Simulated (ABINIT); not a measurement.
Set up this calculation in ABINIT 10.8.3 (patched build), as the native input.

* Task: single point
* Functional: PBEsol
* Potentials or basis: PseudoDojo NC SR PBEsol v0.4.1 standard
* Cutoff: 1143 eV
* k mesh: 11 × 11 × 6
* Occupations: fermi-dirac, width 0.05 eV
* Spin: no spin polarisation

RuW:

```
W Ru
1.0
     2.76681    0.00000    0.00000
    -1.38340    2.39613    0.00000
     0.00000    0.00000    4.46224
W Ru
1 1
Cartesian
  1.3735 0.8156 0.0040
  -0.0290 0.0071 2.2316
```

The cell comes from a database or a generator and needn't be the stable form of this composition.

The cell isn't the ideal one: atoms moved at random, drawn with an rms of 0.05 Å.

One way to write it, as run:

run.abi

```
# Pseudopotentials
pp_dirpath "./"
pseudos "W.upf, Ru.upf"

# Structure
acell 2.7668085886 2.7668085886 4.46223994 Angstrom
rprim
     1.0000000000     0.0000000000     0.0000000000
    -0.5000000000     0.8660254038     0.0000000000
     0.0000000000     0.0000000000     1.0000000000
ntypat 2
znucl 74 44
natom 2
typat 1 2
xred
     0.6666240000     0.3403730000     0.0008930000
    -0.0090050000     0.0029530000     0.5001120000
chkprim 0
chksymtnons 0
tolsym 1.0e-6

# Plane-wave basis
ecut 1142.878222 eV

# k points
kptopt 1
ngkpt 11 11 6
nshiftk 1
shiftk 0.0 0.0 0.0

# Exchange and correlation
ixc -116133

# Bands and occupations
nband 19
occopt 3
tsmear 0.00183747

# SCF cycle
nstep 100
tolvrs 1.0e-10

# Output
iomode 3
prtwf 0
prteig 0
prtebands 0
prtden 1
prtvha 1
prtvclmb 1
prtpot 1
prtelf 1
```

Potentials or basis: PseudoDojo NC SR PBEsol v0.4.1 standard.

Launch:

```bash
$ abinit run.abi > log 2>&1
```

Results of the run:

The pressure is -5.2 GPa and the largest force is 0.067 eV/Å. The band gap on the k mesh is none (metal or under the smearing width) and the valence electrons inside the program's atomic spheres are W 10.18; Ru 12.87.

Wall time 12 min on 1 thread of Arm Neoverse V1 (shared host), peak memory 0.34 GiB.
